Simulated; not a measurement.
# CoIr: the effect of functional

Crystal: CoIr.

```
Ir Co
1.0
     2.67464    0.00000    0.00000
    -1.33732    2.31631    0.00000
     0.00000    0.00000    4.10252
Ir Co
1 1
Direct
  0.66667 0.33333 0.50000
  0.00000 0.00000 0.00000
```

The cell comes from a database or a generator and needn't be the stable form of this composition.

Alike in all runs:

* Program: an electronic-structure code
* Task: band structure
* Potentials or basis: all-electron LAPW, scalar-relativistic
* Cutoff: 305 eV (chosen from the basis error)
* Basis error allowed: 0.001 eV/atom
* k mesh: 11 × 11 × 7
* Occupations: fermi-dirac, width 0.05 eV
* Spin: collinear spin, ferromagnetic start
* Starting moments: [0.6, 2.0] μB

| functional | pressure (GPa) | moment (μB) |
| --- | --- | --- |
| PBE | 5.6 | 1.85 |
| LDA | -13.7 | 1.51 |
| PBEsol | ? | ? |

What does the run with functional PBEsol give?

Pressure -5.4 GPa; moment 1.79 μB.

Wall times with 2 atoms in the input: PBE band structure, 78 s; LDA band structure, 80 s; PBEsol band structure, 85 s. They ran on 2 threads of Intel Xeon at 2.7 GHz. Each time covers all that its run computed. The hosts were shared, and the program was a development build.
